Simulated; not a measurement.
**HfSnO4: further runs on a relaxed guess**

The task, for HfSnO4: compute bands, density of states and charges, tighten the relaxation and compute its phonons.

Computed with an electronic-structure code (DFT PBE, scalar-relativistic, plane waves, PAW, unless a step's input says otherwise).

1 further run of the same task is left out (set aside as unsound or not needed).

### Step 1. The starting structure

It takes space group Cmmm (No. 65, orthorhombic). The conventional cell has a = 6.858 Å, b = 6.910 Å, c = 3.228 Å, α = 90.00°, β = 90.00°, γ = 90.00°. Hf (site symmetry mmm) is surrounded by 6 O at 2.09 to 2.11 Å. Sn (site symmetry mmm) has 6 O at 2.10 Å as nearest neighbours. O (site symmetry 2mm) has 2 Hf at 2.09 Å and 1 Sn at 2.10 Å as nearest neighbours. O (site symmetry m2m) has 2 Sn at 2.10 Å and 1 Hf at 2.11 Å as nearest neighbours.

Coordinates:

```cif
data_structure
_symmetry_space_group_name_H-M 'Cmmm'
_symmetry_Int_Tables_number 65
_cell_length_a 6.8579
_cell_length_b 6.9105
_cell_length_c 3.2277
_cell_angle_alpha 90.000
_cell_angle_beta 90.000
_cell_angle_gamma 90.000
_cell_volume 152.96
loop_
_atom_site_label
_atom_site_type_symbol
_atom_site_symmetry_multiplicity
_atom_site_Wyckoff_symbol
_atom_site_fract_x
_atom_site_fract_y
_atom_site_fract_z
_atom_site_occupancy
Hf1 Hf 2 a 0.00000 0.00000 0.00000 1
Sn1 Sn 2 c 0.50000 0.00000 0.50000 1
O1 O 4 h 0.19437 0.00000 0.50000 1
O2 O 4 i 0.50000 0.80565 0.00000 1
```

The cell was relaxed beforehand at this level, from a generated guess; it needn't be the stable form of this composition. At a tolerance of 0.02 Å it has space group Cmmm (No. 65); it has 12.75 Å³/atom, an uncorrected energy of -2.52 eV/atom over the elements.

### Step 2. Bands, states and charges

File input.yaml:

```yaml
crystal:
  lattice:
    - [3.4289355522, -3.4552256231, 0.0]
    - [3.4289355522, 3.4552256231, 0.0]
    - [0.0, 0.0, 3.2276659367]
  atoms:
    - { symbol: Hf, position: [0.0, 0.0, 0.0] }
    - { symbol: Sn, position: [0.5, 0.5, 0.5] }
    - { symbol: O, position: [0.1943675013, 0.1943675013, 0.5] }
    - { symbol: O, position: [0.6943464203, 0.3056535797, 0.0] }
    - { symbol: O, position: [0.3056535797, 0.6943464203, 0.0] }
    - { symbol: O, position: [0.8056324987, 0.8056324987, 0.5] }
basis:
  ecutwfc: 420
kpoints:
  mp_grid: { grid: [6, 6, 8] }
  band_path:
    path:
      - [[0.0, 0.0, 0.0], [-0.5, 0.5, 0.0], [-0.49621008, 0.50378992, 0.0]]
      - [[0.49621008, 0.49621008, 0.0], [0.0, 0.0, 0.0], [0.0, 0.0, 0.5], [0.49621008, 0.49621008, 0.5]]
      - [[-0.49621008, 0.50378992, 0.5], [-0.5, 0.5, 0.5], [-0.5, 0.5, 0.0]]
      - [[0.0, 0.0, 0.0], [0.0, 0.5, 0.0], [0.0, 0.5, 0.5], [0.0, 0.0, 0.5], [-0.5, 0.5, 0.5]]
    npoints: 14
hamiltonian:
  xc: pbe
scf:
  occupations: { method: gaussian, width: 0.02 }
  n_extra_bands: 15
output:
  forces: true
  stress: true
  eigenvalues: true
  populations: true
  dos: { projected: true, de: 0.02, nscf_kmesh: { grid: [9, 9, 12] } }
  bader: true
```

Started as:

```bash
$ dft run input.yaml --threads 1 --pin off --max-ram 2560MiB --backend cpu --events-out ev --progress --plain --runs-dir out
```

Standard output:

```text
Warning: RAYON_NUM_THREADS=1 ignored (pool sized by the plan → 1); use --threads N
scf.n_extra_bands = 15 over 32 filled bands (N_el = 64.0): the run solves 47 bands
Engine: dft, x86_64-unknown-linux-gnu
Pseudopotentials: kind: paw
Pseudopotential: Hf, paw, valence charge 26, recommended cutoff 420 eV (normal), Hf.paw
Pseudopotential: Sn, paw, valence charge 14, recommended cutoff 420 eV (normal), Sn.paw
Pseudopotential: O, paw, valence charge 6, recommended cutoff 420 eV (normal), O.paw
Functional definition: PBE
  parameter kappa = 0.804
  parameter beta = 0.06672455060314922
  exchange = pbe_x(kappa = kappa, mu = beta*pi^2/3)
  correlation = pbe_c(beta = beta)
Crystal: 6 atoms, lattice volume = 76.481 Å³
Basis set: ecut = 420 eV, 1495 PW (Γ), exchange–correlation on 72×72×48 points (8 copies of the dense FFT grid, shifted against one another)
Bands: 47, of which v1, the nominal top of the filled ones, is band 32 counted from 1 (31 counted from 0)
Symmetry: 8 space group operations
Space group: Cmmm (ITA 65), of the structure as read, at distance tolerance 4.2e-5 Å
k-points: 65 of 288
Non-local potential: Hf, projectors of the file, l = 0: 3, l = 1: 2, l = 2: 2, l = 3: 3
Non-local potential: Sn, projectors of the file, l = 0: 2, l = 1: 2, l = 2: 2, l = 3: 2
Non-local potential: O, projectors of the file, l = 0: 2, l = 1: 2, l = 2: 1
PAW form: soft (Blöchl's): semilocal exchange-correlation on the pseudo side does not see the compensation charge
PAW one-centre angular grid: Hf, 590 points (default); XC on 64 Gauss nodes
PAW one-centre angular grid: Sn, 590 points (default); XC on 64 Gauss nodes
PAW one-centre angular grid: O, 110 points (default); XC on 64 Gauss nodes
Initial density: superposition of atomic densities (neutral atoms: chi_scale 0, normalization atom), corrected by the library's trained network
Initial wavefunctions: pseudopotential atomic-orbital guess
Functional: x = pbe(κ = 0.804, μ = 0.2195149727645171), c = pbe(β = 0.06672455060314922)
SCF iter   1: F=—  HF=-24020.566635 eV  |F-HF|=—  |Δ(HF+E_count)|=         —  Δρ=3.03e-3  dr2=7.56e-3  ethr=1.77e-3  ⟨swp⟩=6.0  Hψ=12381  notcnv=0  defer=17
preconditioner: auto → Resta (q_TF=auto, 2.648 Å⁻¹)  ε∞=3.4  [insulator: Δε(μ)=2.180 eV  Ē_g=21.583 eV  σ=0.020 eV  W_gap=1.00  n_scr=22 (ndim 8)  ℏωp=33.4 eV  f_vac=0.068  D(μ)=0.00/eV (n_scr^D=0)  ε∞_Penn≈3.4]
SCF iter   2: F=—  HF=-24020.565562 eV  |F-HF|=—  |Δ(HF+E_count)|=   1.07e-3  Δρ=1.56e-3  dr2=1.40e-3  ethr=1.18e-5  ⟨swp⟩=2.0  Hψ=5304  notcnv=0  defer=668
SCF iter   3: F=—  HF=-24020.565505 eV  |F-HF|=—  |Δ(HF+E_count)|=   5.73e-5  Δρ=6.92e-4  dr2=3.61e-4  ethr=2.18e-6  ⟨swp⟩=2.0  Hψ=3215  notcnv=0  defer=668
SCF iter   4: F=—  HF=-24020.565491 eV  |F-HF|=—  |Δ(HF+E_count)|=   1.34e-5  Δρ=1.41e-4  dr2=1.32e-5  ethr=5.65e-7  ⟨swp⟩=2.0  Hψ=3149  notcnv=0  defer=668
SCF iter   5: F=—  HF=-24020.565413 eV  |F-HF|=—  |Δ(HF+E_count)|=   7.82e-5  Δρ=6.72e-5  dr2=3.08e-6  ethr=2.06e-8  ⟨swp⟩=2.0  Hψ=4465  notcnv=0  defer=668
SCF iter   6: F=—  HF=-24020.565412 eV  |F-HF|=—  |Δ(HF+E_count)|=   1.09e-6  Δρ=2.30e-5  dr2=3.11e-7  ethr=4.82e-9  ⟨swp⟩=2.0  Hψ=4464  notcnv=0  defer=668
SCF iter   7: F=-24020.565412 eV  HF=-24020.565412 eV  |F-HF|=2.65e-8  |Δ(HF+E_count)|=   5.34e-8  Δρ=7.08e-6  dr2=2.93e-8  ethr=1.56e-10  ⟨swp⟩=9.5  Hψ=14756  notcnv=0
SCF 1 converged in 7 iterations: F = -24020.565412 eV  dr2 = 2.93e-8
NSCF: frozen V_eff on 158 k-points
NSCF: frozen V_eff on 175 k-points
SCF converged after 7 iterations
Free energy (F): -24020.565412 eV
Harris-Foulkes:  -24020.565412 eV  (|F-HF|=2.65e-8)
Internal energy: -24020.565412 eV  (E = F + TS)
E sigma→0 (E₀):  -24020.565412 eV
Fermi energy:    11.442630 eV
--- Per-component energies (eV) ---
  E_band       = -177.556495
  E_kinetic    = 1308.675656
  E_local      = -8482.550048  (includes V_loc(G=0)·N_el)
  E_nonlocal   = -1080.017983
  E_hartree    = 3951.047356
  E_xc         = -973.592405
  E_vxc        = -734.408556  (∫ρ·V_xc dr)
  E_paw        = -11707.606793  (= ΣΔE_a)
  E_vpaw       = 908.640236  (= ΣTr[D̂ρ^β])
  E_aug_tail   = 0.009896  (compensation charges beyond the density's cutoff)
  E_ewald      = -7036.531091
  E_smearing   = -0.000000  (= −TS)
  E_closure    = -0.000000  (closes the sum)
  Σ components = -24020.565412   (vs F -24020.565412, Δ=0.00e0)
--- Forces (eV/Å), atoms counted from 1 ---
  atom   1  Hf    -0.00000000     0.00000000     0.00000000
  atom   2  Sn    -0.00000000     0.00000000     0.00000000
  atom   3  O     -0.00189761     0.00000000     0.00000000
  atom   4  O      0.00000000    -0.00489321     0.00000000
  atom   5  O      0.00000000     0.00489321     0.00000000
  atom   6  O      0.00189761     0.00000000     0.00000000
  max |Σ_I F_I| component: 4.34e-19 eV/Å
--- Stress (GPa, compression-positive) ---
        0.013908       0.000000       0.000000
        0.000000      -0.048391       0.000000
        0.000000       0.000000      -0.006959
  P = ⅓ Tr σ = -0.0138 GPa (-0.138 kbar)
--- Band table (eV; the first three rows and the last of 65) ---
  k-point 0: bands = ["-50.1539", "-18.9967", "-18.8973", "-18.7146", "-10.2956", "-9.7713", "-9.7420", "-9.6445", "-9.5671", "-7.7687", "-6.1085", "-5.9073", "-5.7234", "-0.0127", "-0.0091", "-0.0044", "0.0254", "0.0292", "0.0382", "0.0556", "3.5525", "6.7734", "6.7739", "6.9391", "6.9522", "7.4220", "8.1301", "8.9384", "9.4219", "9.7406", "9.7610", "10.3614", "12.5238", "14.7619", "16.3652", "16.7067", "16.8634", "19.5476", "20.0174", "20.4557", "20.6529", "22.3015", "22.7242", "23.1178", "23.8774", "25.9783", "25.9797"]
  k-point 1: bands = ["-50.1510", "-18.9753", "-18.8914", "-18.8071", "-10.2389", "-9.8513", "-9.7499", "-9.6422", "-9.5796", "-7.6448", "-5.9989", "-5.9172", "-5.6934", "-0.0083", "-0.0063", "-0.0016", "0.0262", "0.0285", "0.0305", "0.0479", "3.6257", "6.4687", "6.5595", "6.9086", "7.3328", "7.6863", "8.1695", "8.3359", "8.8813", "9.6805", "9.7656", "10.2545", "13.1301", "15.2104", "16.2933", "16.6919", "17.4378", "19.1195", "19.7568", "20.0706", "21.0877", "22.4764", "23.0725", "23.1842", "23.8634", "25.9360", "26.1377"]
  k-point 2: bands = ["-50.1442", "-19.0221", "-18.9229", "-18.8770", "-10.1102", "-10.0834", "-9.6881", "-9.6365", "-9.6097", "-7.3356", "-6.2180", "-5.6415", "-5.4762", "-0.0029", "0.0000", "0.0041", "0.0190", "0.0219", "0.0302", "0.0379", "3.7626", "5.8777", "6.3737", "7.2504", "7.2964", "7.5619", "7.8748", "8.2633", "8.3859", "9.4697", "9.6325", "9.9228", "14.3422", "15.9701", "16.2320", "16.3070", "18.7691", "18.8596", "18.9980", "20.1700", "21.4446", "22.6381", "22.9441", "23.5694", "23.8551", "25.8973", "26.1838"]
  k-point 64: bands = ["-50.1344", "-19.3071", "-18.8605", "-18.8495", "-10.3648", "-9.9661", "-9.6528", "-9.6243", "-9.5586", "-6.7496", "-6.5932", "-5.5572", "-4.9234", "-0.0139", "0.0049", "0.0082", "0.0107", "0.0115", "0.0539", "0.0644", "3.3942", "5.0507", "5.1503", "6.8476", "6.9295", "7.3860", "8.9434", "9.1292", "9.3687", "9.4017", "9.5641", "9.9214", "15.3966", "15.4718", "15.5936", "16.6391", "18.1323", "18.5711", "20.7081", "20.9799", "21.2579", "21.5653", "22.4750", "22.7776", "24.8067", "25.2546", "25.4497"]
--- Löwdin populations: 6 sites ---
  site symbol       q [e]
     0     Hf     24.5145
     1     Sn     12.2950
     2      O      6.7175
     3      O      6.7657
     4      O      6.7657
     5      O      6.7175
  spilling = 0.003499 (of n_electrons = 64.000000)
--- Bader charges: 6 sites ---
  site symbol  charge [e]  shift [e]
     0     Hf      2.6622     0.0058
     1     Sn      2.4585     0.0133
     2      O     -1.2943     0.0041
     3      O     -1.2661     0.0054
     4      O     -1.2661     0.0054
     5      O     -1.2943     0.0041
  estimated error of the sums over rays = 2.7e-4 e
```

It took 55 s on 1 thread of AMD EPYC 9R45 (Zen 5), shared host; peak memory 0.64 GiB.

By site:

```
atom  Löwdin electrons  Bader charge (e)  Bader volume (Å³)
 Hf1             24.51             +2.66               10.4
 Sn2             12.29             +2.46               10.7
  O3              6.72             -1.29               13.9
  O4              6.77             -1.27               13.8
  O5              6.77             -1.27               13.8
  O6              6.72             -1.29               13.9
```

The Löwdin counts miss 0.22 of the 64 electrons, which the atomic orbitals do not span, so they are no charges.

From bands.tsv, the levels nearest the gap at the path's corners, in eV from the valence-band top:

```tsv
point	band 29	band 30	band 31	band 32	band 33	band 34	band 35	band 36
Γ	-0.94	-0.62	-0.60	0.00	2.16	4.40	6.00	6.35
Y	-1.46	-1.25	-1.15	-0.85	2.87	4.81	6.04	6.51
C0	-1.46	-1.25	-1.15	-0.85	2.87	4.81	6.04	6.51
Σ0	-1.46	-1.25	-1.15	-0.85	2.87	4.81	6.04	6.51
Γ	-0.94	-0.62	-0.60	0.00	2.16	4.40	6.00	6.35
Z	-1.95	-1.51	-0.99	-0.76	5.47	5.67	5.85	5.86
A0	-0.99	-0.96	-0.80	-0.44	5.04	5.11	5.23	6.28
E0	-0.99	-0.96	-0.80	-0.44	5.04	5.11	5.23	6.28
T	-0.99	-0.96	-0.80	-0.44	5.04	5.11	5.23	6.28
Y	-1.46	-1.25	-1.15	-0.85	2.87	4.81	6.04	6.51
Γ	-0.94	-0.62	-0.60	0.00	2.16	4.40	6.00	6.35
S	-1.29	-0.94	-0.79	-0.51	4.30	4.31	5.64	5.70
R	-1.39	-1.33	-1.00	-0.87	4.44	5.06	6.26	6.79
Z	-1.95	-1.51	-0.99	-0.76	5.47	5.67	5.85	5.86
T	-0.99	-0.96	-0.80	-0.44	5.04	5.11	5.23	6.28
```

Highest filled and lowest empty level along the path:

```
distance (1/Å)  highest filled (eV)  lowest empty (eV)
          0.00                 0.00               2.16
          0.26                -0.15               2.69
          0.52                -0.51               3.12
          0.78                -0.79               2.95
          0.91                -0.85               2.87
          0.91                -0.85               2.87
          0.91                -0.85               2.87
          0.92                -0.85               2.87
          1.11                -0.75               3.20
          1.37                -0.41               3.69
          1.63                -0.09               2.58
          1.90                -0.01               2.22
          2.17                -0.22               3.26
          2.45                -0.73               4.66
          2.73                -0.77               5.48
          2.99                -0.87               5.41
          3.25                -0.89               5.20
          3.51                -0.55               5.06
          3.71                -0.44               5.04
          3.71                -0.44               5.04
          3.71                -0.44               5.04
          3.71                -0.44               5.04
          3.85                -0.54               4.98
          4.13                -0.72               4.31
          4.41                -0.83               3.39
          4.69                -0.85               2.87
          4.83                -0.04               2.37
          5.01                -0.23               3.05
          5.20                -0.46               3.83
          5.40                -0.52               4.32
          5.68                -0.62               4.51
          5.96                -0.71               4.52
          6.24                -0.87               4.45
          6.45                -0.92               4.53
          6.63                -0.92               4.88
          6.81                -0.79               5.36
          7.02                -0.76               5.46
          7.28                -0.82               4.66
          7.54                -0.70               4.38
          7.80                -0.45               4.91
```

Counts of states by energy window (eV from the valence-band top), total and by projection:

| from | to | total | Hf 5d | Sn 5s | Sn 5p | O 2p |
| --- | --- | --- | --- | --- | --- | --- |
| -7 | -6 | 1.86 | 0.10 | 0.58 | 0.01 | 1.03 |
| -6 | -5 | 0.44 | 0.05 | 0.03 | 0.04 | 0.29 |
| -5 | -4 | 2.80 | 0.27 | 0.02 | 0.36 | 2.02 |
| -4 | -3 | 4.17 | 0.48 | 0.02 | 0.26 | 3.21 |
| -3 | -2 | 4.77 | 0.45 | 0.02 | 0.10 | 3.99 |
| -2 | -1 | 5.72 | 0.29 | 0.01 | 0.05 | 5.17 |
| -1 | 0 | 4.22 | 0.04 | 0.00 | 0.02 | 4.08 |
| 0 | 1 | 0.00 | 0.00 | 0.00 | 0.00 | 0.00 |
| 1 | 2 | 0.00 | 0.00 | 0.00 | 0.00 | 0.00 |
| 2 | 3 | 0.07 | 0.02 | 0.03 | 0.00 | 0.01 |
| 3 | 4 | 0.65 | 0.16 | 0.25 | 0.01 | 0.15 |
| 4 | 5 | 1.69 | 0.66 | 0.43 | 0.03 | 0.39 |
| 5 | 6 | 3.88 | 2.87 | 0.10 | 0.16 | 0.56 |
| 6 | 7 | 2.04 | 1.12 | 0.10 | 0.25 | 0.42 |
| 7 | 8 | 0.87 | 0.12 | 0.01 | 0.42 | 0.12 |

Below -7 eV lie 40 or so more states.

### Step 3. Changed: xc lda, occupations.method tetrahedron_uncorrected, ecutwfc left out, width left out

File input.yaml:

```yaml
crystal:
  lattice:
    - [3.4289355522, -3.4552256231, 0.0]
    - [3.4289355522, 3.4552256231, 0.0]
    - [0.0, 0.0, 3.2276659367]
  atoms:
    - { symbol: Hf, position: [0.0, 0.0, 0.0] }
    - { symbol: Sn, position: [0.5, 0.5, 0.5] }
    - { symbol: O, position: [0.1943675013, 0.1943675013, 0.5] }
    - { symbol: O, position: [0.6943464203, 0.3056535797, 0.0] }
    - { symbol: O, position: [0.3056535797, 0.6943464203, 0.0] }
    - { symbol: O, position: [0.8056324987, 0.8056324987, 0.5] }
kpoints:
  mp_grid: { grid: [6, 6, 8] }
hamiltonian:
  xc: lda
scf:
  occupations: { method: tetrahedron_uncorrected }
output:
  forces: true
  eigenvalues: true
  stress: true
```

Started as:

```bash
$ dft run input.yaml --threads 1 --pin off --max-ram 2560MiB --backend cpu --events-out ev --progress --plain --runs-dir out
```

Standard output, shortened:

```text
Warning: RAYON_NUM_THREADS=1 ignored (pool sized by the plan → 1); use --threads N
[...]
Pseudopotentials: kind: paw
Pseudopotential: Hf, paw, valence charge 26, recommended cutoff 420 eV (normal), Hf.paw
Pseudopotential: Sn, paw, valence charge 14, recommended cutoff 420 eV (normal), Sn.paw
Pseudopotential: O, paw, valence charge 6, recommended cutoff 420 eV (normal), O.paw
Functional definition: SPW92
[...]
Crystal: 6 atoms, lattice volume = 76.481 Å³
[...]
  atom   3  O     -0.19131352     0.00000000     0.00000000
  atom   4  O      0.00000000     0.04610303     0.00000000
  atom   5  O      0.00000000    -0.04610303     0.00000000
  atom   6  O      0.19131352     0.00000000     0.00000000
[...]
--- Stress (GPa, compression-positive) ---
      -10.336013       0.000000       0.000000
        0.000000     -10.492471       0.000000
        0.000000       0.000000     -12.546361
  P = ⅓ Tr σ = -11.1249 GPa (-111.249 kbar)
--- Band table (eV; the first three rows and the last of 65) ---
[...]
```

It took 4.4 s on 1 thread of AMD EPYC 9R45 (Zen 5), shared host; peak memory 0.46 GiB.

```
    run     ending   energy change  pressure (GPa)  gap (eV)  force (eV/Å)  cycles   time
 step 2  converged               -             0.0      2.16          0.00       7   55 s
variant  converged  not comparable           -11.1      1.99          0.19       8  4.4 s
```

Total energies don't compare across a change of functional; the pressure goes from 0.0 to -11.1 GPa, the gap on the mesh goes from 2.16 to 1.99 eV and the largest force goes from 0.00 to 0.19 eV/Å. The smearing changed too.

(Continued in part 2 of 3.)
